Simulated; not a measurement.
# Al₂O₃: a line through an energy map, part 2 of 2

One line of a two-coordinate grid on Al₂O₃ (R-3, No. 148; 10 atoms in the cell): c/a of the conventional cell at fixed volume is varied, at shift of O5 along [1 0 0] = −0.222 Å.

DFT PBE, scalar-relativistic, plane waves, PAW. Earlier steps stand in the parts before.

## 11. Grid point (−0.222 Å, 3.163)

Input file input.yaml:

```yaml
crystal:
  lattice:
    - [2.3276070887, 1.3438445793, 4.9075267858]
    - [-2.3276070887, 1.3438445793, 4.9075267858]
    - [0.0, -2.6876891584, 4.9075267858]
  atoms:
    - { symbol: Al, position: [0.0, 0.0, 0.0] }
    - { symbol: Al, position: [0.5, 0.5, 0.5] }
    - { symbol: Al, position: [0.6930720587, 0.6930720587, 0.6930720587] }
    - { symbol: Al, position: [0.3069279413, 0.3069279413, 0.3069279413] }
    - { symbol: O, position: [0.3962553302, 0.061871729, 0.7661946926] }
    - { symbol: O, position: [0.938128271, 0.2338053074, 0.6037446698] }
    - { symbol: O, position: [0.2338053074, 0.6037446698, 0.938128271] }
    - { symbol: O, position: [0.7661946926, 0.3962553302, 0.061871729] }
    - { symbol: O, position: [0.061871729, 0.7661946926, 0.3962553302] }
    - { symbol: O, position: [0.6037446698, 0.938128271, 0.2338053074] }
basis:
  ecutwfc: 520.0
kpoints:
  mp_grid: { grid: [6, 6, 6] }
hamiltonian:
  xc: pbe
  pseudopotentials: { kind: paw, paw: { folder: soft_1 } }
scf:
  occupations: { method: gaussian, width: 0.05 }
output:
  forces: true
  stress: true
  eigenvalues: true
  write_density: true
  write_potential: true
  elf: true
  volumetric_format: npy
```

The run is started by

```sh
dft run input.yaml --threads 2 --pin off --max-ram 4096MiB --backend cpu --events-out ev --progress --plain --runs-dir out
```

The log of the run:

```text
Warning: RAYON_NUM_THREADS=2 ignored (pool sized by the plan → 2); use --threads N
Engine: dft, aarch64-unknown-linux-gnu
Pseudopotentials: kind: paw
Pseudopotential: Al, paw, valence charge 3, recommended cutoff 420 eV (normal), <dir>
Pseudopotential: O, paw, valence charge 6, recommended cutoff 420 eV (normal), <dir>
Functional definition: PBE
  parameter kappa = 0.804
  parameter beta = 0.06672455060314922
  exchange = pbe_x(kappa = kappa, mu = beta*pi^2/3)
  correlation = pbe_c(beta = beta)
Crystal: 10 atoms, lattice volume = 92.103 Å³
Basis set: ecut = 520 eV, 2491 PW (Γ), exchange–correlation on 90×90×90 points (8 copies of the dense FFT grid, shifted against one another)
Bands: 34, of which v1, the nominal top of the filled ones, is band 24 counted from 1 (23 counted from 0)
Symmetry: 6 space group operations
Space group: R-3 (ITA 148), of the structure as read, at distance tolerance 4.5e-5 Å
k-points: 40 of 216
Non-local potential: Al, projectors of the file, l = 0: 2, l = 1: 2, l = 2: 1
Non-local potential: O, projectors of the file, l = 0: 2, l = 1: 2, l = 2: 1
PAW form: soft (Blöchl's): semilocal exchange-correlation on the pseudo side does not see the compensation charge
PAW one-centre angular grid: Al, 110 points (default); XC on 64 Gauss nodes
PAW one-centre angular grid: O, 110 points (default); XC on 64 Gauss nodes
Initial density: superposition of atomic densities (chi_scale 0.1, normalization cell, long waves kept (reshape's long-wave potential 0.03 eV rms))
Initial wavefunctions: pseudopotential atomic-orbital guess
Functional: x = pbe(κ = 0.804, μ = 0.2195149727645171), c = pbe(β = 0.06672455060314922)
SCF iter   1: F=—  HF=-5570.169966 eV  |F-HF|=—  |Δ(HF+E_count)|=         —  Δρ=1.30e-1  dr2=1.61e1  ethr=3.10e-3  ⟨swp⟩=6.6  Hψ=6692  notcnv=0  defer=16
preconditioner: auto → Resta (q_TF=auto, 2.447 Å⁻¹)  ε∞=3.3  [insulator: Δε(μ)=5.976 eV  Ē_g=17.494 eV  σ=0.050 eV  W_gap=1.00  n_scr=20 (ndim 8)  ℏωp=26.8 eV  f_vac=0.000  D(μ)=0.00/eV (n_scr^D=0)  ε∞_Penn≈3.3]
SCF iter   2: F=—  HF=-5565.827760 eV  |F-HF|=—  |Δ(HF+E_count)|=    4.34e0  Δρ=4.50e-2  dr2=1.28e0  ethr=3.10e-3  ⟨swp⟩=3.0  Hψ=3092  notcnv=0  defer=174
SCF iter   3: F=—  HF=-5565.549462 eV  |F-HF|=—  |Δ(HF+E_count)|=   2.78e-1  Δρ=2.12e-2  dr2=3.01e-1  ethr=2.66e-3  ⟨swp⟩=3.0  Hψ=1870  notcnv=0  defer=178
SCF iter   4: F=—  HF=-5565.518108 eV  |F-HF|=—  |Δ(HF+E_count)|=   3.14e-2  Δρ=2.81e-3  dr2=5.39e-3  ethr=6.27e-4  ⟨swp⟩=3.7  Hψ=2191  notcnv=0  defer=178
SCF iter   5: F=—  HF=-5565.521712 eV  |F-HF|=—  |Δ(HF+E_count)|=   3.60e-3  Δρ=3.66e-4  dr2=1.69e-4  ethr=1.12e-5  ⟨swp⟩=2.0  Hψ=2135  notcnv=0  defer=179
SCF iter   6: F=—  HF=-5565.521905 eV  |F-HF|=—  |Δ(HF+E_count)|=   1.93e-4  Δρ=1.05e-4  dr2=1.39e-5  ethr=3.52e-7  ⟨swp⟩=2.0  Hψ=1953  notcnv=0  defer=179
SCF iter   7: F=—  HF=-5565.521855 eV  |F-HF|=—  |Δ(HF+E_count)|=   5.06e-5  Δρ=2.24e-5  dr2=4.40e-7  ethr=2.90e-8  ⟨swp⟩=2.1  Hψ=2181  notcnv=0  defer=179
SCF iter   8: F=-5565.521855 eV  HF=-5565.521855 eV  |F-HF|=5.27e-9  |Δ(HF+E_count)|=   2.91e-7  Δρ=2.67e-6  dr2=5.28e-9  ethr=2.08e-10  ⟨swp⟩=17.8  Hψ=11811  notcnv=0
SCF 1 converged in 8 iterations: F = -5565.521855 eV  dr2 = 5.28e-9
SCF converged after 8 iterations
Free energy (F): -5565.521855 eV
Harris-Foulkes:  -5565.521855 eV  (|F-HF|=5.27e-9)
Internal energy: -5565.521855 eV  (E = F + TS)
E sigma→0 (E₀):  -5565.521855 eV
Fermi energy:    9.005423 eV
--- Per-component energies (eV) ---
  E_band       = 16.369518
  E_kinetic    = 1138.426256
  E_local      = -2183.965543  (includes V_loc(G=0)·N_el)
  E_nonlocal   = 353.661500
  E_hartree    = 833.301100
  E_xc         = -591.177673
  E_vxc        = -679.384523  (∫ρ·V_xc dr)
  E_paw        = -2858.173773  (= ΣΔE_a)
  E_vpaw       = -278.972382  (= ΣTr[D̂ρ^β])
  E_aug_tail   = 0.001305  (compensation charges beyond the density's cutoff)
  E_ewald      = -2257.595028
  E_smearing   = -0.000000  (= −TS)
  E_closure    = 0.000000  (closes the sum)
  Σ components = -5565.521855   (vs F -5565.521855, Δ=0.00e0)
--- Forces (eV/Å), atoms counted from 1 ---
  atom   1  Al     0.00000000     0.00000000     0.00000000
  atom   2  Al     0.00000000     0.00000000     0.00000000
  atom   3  Al     0.00000000    -0.00000000    -1.51919939
  atom   4  Al     0.00000000     0.00000000     1.51919939
  atom   5  O     -2.18347462     3.02281814     0.88010581
  atom   6  O     -3.70957461    -0.37953542    -0.88010581
  atom   7  O      1.52609999     3.40235356    -0.88010581
  atom   8  O     -1.52609999    -3.40235356     0.88010581
  atom   9  O      3.70957461     0.37953542     0.88010581
  atom  10  O      2.18347462    -3.02281814    -0.88010581
  max |Σ_I F_I| component: 5.55e-16 eV/Å
--- Stress (GPa, compression-positive) ---
       25.804176       0.000003      -0.000000
       -0.000003      25.804176      -0.000000
       -0.000000      -0.000000     -15.176763
  P = ⅓ Tr σ = 12.1439 GPa (121.439 kbar)
--- Band table (eV; the first three rows and the last of 40) ---
  k-point 0: bands = ["-12.4409", "-10.5778", "-9.8850", "-9.8850", "-9.7641", "-9.7641", "0.2598", "1.8077", "1.8077", "1.8212", "1.9414", "2.2754", "2.2754", "3.0730", "3.1955", "5.0326", "5.0326", "5.3034", "5.3034", "6.0940", "6.0940", "6.1166", "6.7659", "6.7659", "11.2445", "14.8944", "15.6549", "16.3091", "16.3091", "17.7456", "17.7456", "17.8796", "18.5859", "19.7350"]
  k-point 1: bands = ["-12.2987", "-10.5085", "-10.1128", "-10.0024", "-9.7682", "-9.7320", "0.3933", "1.2405", "1.5488", "1.5865", "1.9629", "2.6805", "3.0384", "3.6918", "3.7501", "4.6611", "4.9307", "5.2448", "5.3644", "5.5443", "5.9839", "6.2340", "6.3103", "6.6952", "11.7133", "14.9685", "15.2102", "16.1085", "16.6332", "17.3398", "17.7101", "18.6760", "18.8134", "19.5281"]
  k-point 2: bands = ["-11.8964", "-10.6389", "-10.3129", "-10.1457", "-9.8518", "-9.7914", "0.5975", "0.8599", "1.3954", "1.8057", "2.0554", "3.2281", "3.7448", "4.1606", "4.3497", "4.4549", "4.6676", "4.7305", "5.2743", "5.3073", "5.7817", "5.8755", "6.2460", "6.4902", "12.4344", "14.6213", "15.2225", "15.9018", "16.4482", "16.8205", "18.0139", "18.8899", "19.3303", "19.4495"]
  k-point 39: bands = ["-12.2208", "-10.9246", "-9.8966", "-9.8966", "-9.7589", "-9.7589", "1.3858", "1.4739", "2.2098", "2.2098", "2.2411", "2.2411", "2.2411", "2.9389", "3.5861", "4.1815", "4.8280", "4.8280", "4.9309", "4.9309", "6.1287", "6.1287", "6.6676", "6.6676", "13.0120", "13.8218", "15.3953", "16.7611", "16.7611", "17.9383", "18.6788", "18.7701", "18.7701", "19.0417"]
```

Wall time 13 s (2 threads of Arm Neoverse N1, shared host); peak memory 0.46 GiB.

The maps below are laid out on this run's own conventional cell (a, b, c = 4.655, 4.655, 14.723 Å).

Density in a lattice plane of the grid's cell (edges 4.66 and 14.72 Å, at 0.000 of the third edge), which holds Al and O.

Values in e/Å³, 12 rows by 6 columns:
```
0.13 0.18 0.09 0.56 7.68 1.20
0.02 0.04 0.09 0.09 0.09 0.04
0.13 0.94 7.53 0.73 0.09 0.19
0.06 0.20 0.30 0.25 0.30 0.20
0.16 0.15 0.09 1.15 7.64 0.62
0.04 0.11 0.09 0.05 0.09 0.11
0.16 0.62 7.64 1.15 0.09 0.15
0.06 0.20 0.30 0.25 0.30 0.20
0.13 0.19 0.09 0.73 7.53 0.94
0.02 0.04 0.09 0.09 0.09 0.04
0.13 1.20 7.68 0.56 0.09 0.18
0.05 0.21 0.29 0.21 0.29 0.21
```
Columns run along the first of these edges and rows up along the second, over one cell in 6 and 12 even steps from the bottom left corner. Atoms in the plane (fractional): Al at (0.00, 0.00), Al at (1.00, 0.50), Al at (1.00, 0.31), Al at (1.00, 0.69), O at (0.64, 0.59), O at (0.32, 0.07), O at (0.32, 0.74), O at (0.68, 0.26), O at (0.68, 0.93), O at (0.36, 0.41).

ELF in the same plane.

Ten even steps from '0' (0.01) to '9' (0.83):
```
01007898
00007997
00001550
02794000
08968001
13996010
01113774
11009495
11008996
60210120
16998001
15949001
04773111
10106993
01008698
00004972
00551000
07997000
08987001
20331330
```
Columns run along the first of these edges and rows up along the second, over one cell in 8 and 20 even steps from the bottom left corner. Atoms in the plane (fractional): Al at (0.00, 0.00), Al at (1.00, 0.50), Al at (1.00, 0.31), Al at (1.00, 0.69), O at (0.64, 0.59), O at (0.32, 0.07), O at (0.32, 0.74), O at (0.68, 0.26), O at (0.68, 0.93), O at (0.36, 0.41).

Both are smooth fields of the valence electrons: close to the nuclei they are not physical.

The highest ELF values outside the cores: 0.86 on the O–Al line, 0.7 Å from O; 0.84 in the shell around O, 0.6 Å from O; 0.84 beside O, off the lines to its neighbours, 0.6 Å from O.

That is 351 meV/atom from the zero.

## 12. Results

The summary covers parts 1 to 2.

```
c/a of the conventional cell at fixed volume  step  energy (meV/atom)  slope (meV/atom per unit)  pressure (GPa)  band gap on the k-mesh (eV)  largest force on an atom (eV/Å)
                                       2.435     3                420                       −808             3.5                         3.01                            3.842
                                       2.556     6                339                       −536             4.3                         3.51                            3.864
                                       2.678     7                289                       −289             5.4                         3.96                            3.868
                                       2.799     8                268                        −65             6.8                         4.35                            3.861
                                       2.920     9                273                        140             8.4                         4.63                            3.850
                                       3.041    10                301                        326            10.2                         4.64                            3.840
                                       3.163    11                351                        497            12.1                         4.48                            3.831
```

Energies count from the relaxed crystal. Slopes come from the forces (and the stress, where the cell changes), not from differences of energies.

```
                                                    run                                      outcome
step 4, run with occupations.width 5.0 (against step 3)  converged, 8 SCF cycles; not a sound result
```

What this shows: Of the points computed the energy is lowest at 2.799, 268 meV/atom from the zero. A fit to energies and slopes at the lowest point and its two neighbours puts the minimum at 2.8357, with a curvature of about 1700 meV/atom per (unit)². The highest point computed, at 2.435, lies 152 meV/atom above the lowest. This is one cut through a surface in two coordinates; the map's lowest point lies off it. A rigid map gives upper bounds: relaxing the other coordinates can only lower a point.

The gaps are Kohn-Sham values of a semilocal functional, not quasiparticle or optical gaps. Such gaps usually fall short of the measured ones.
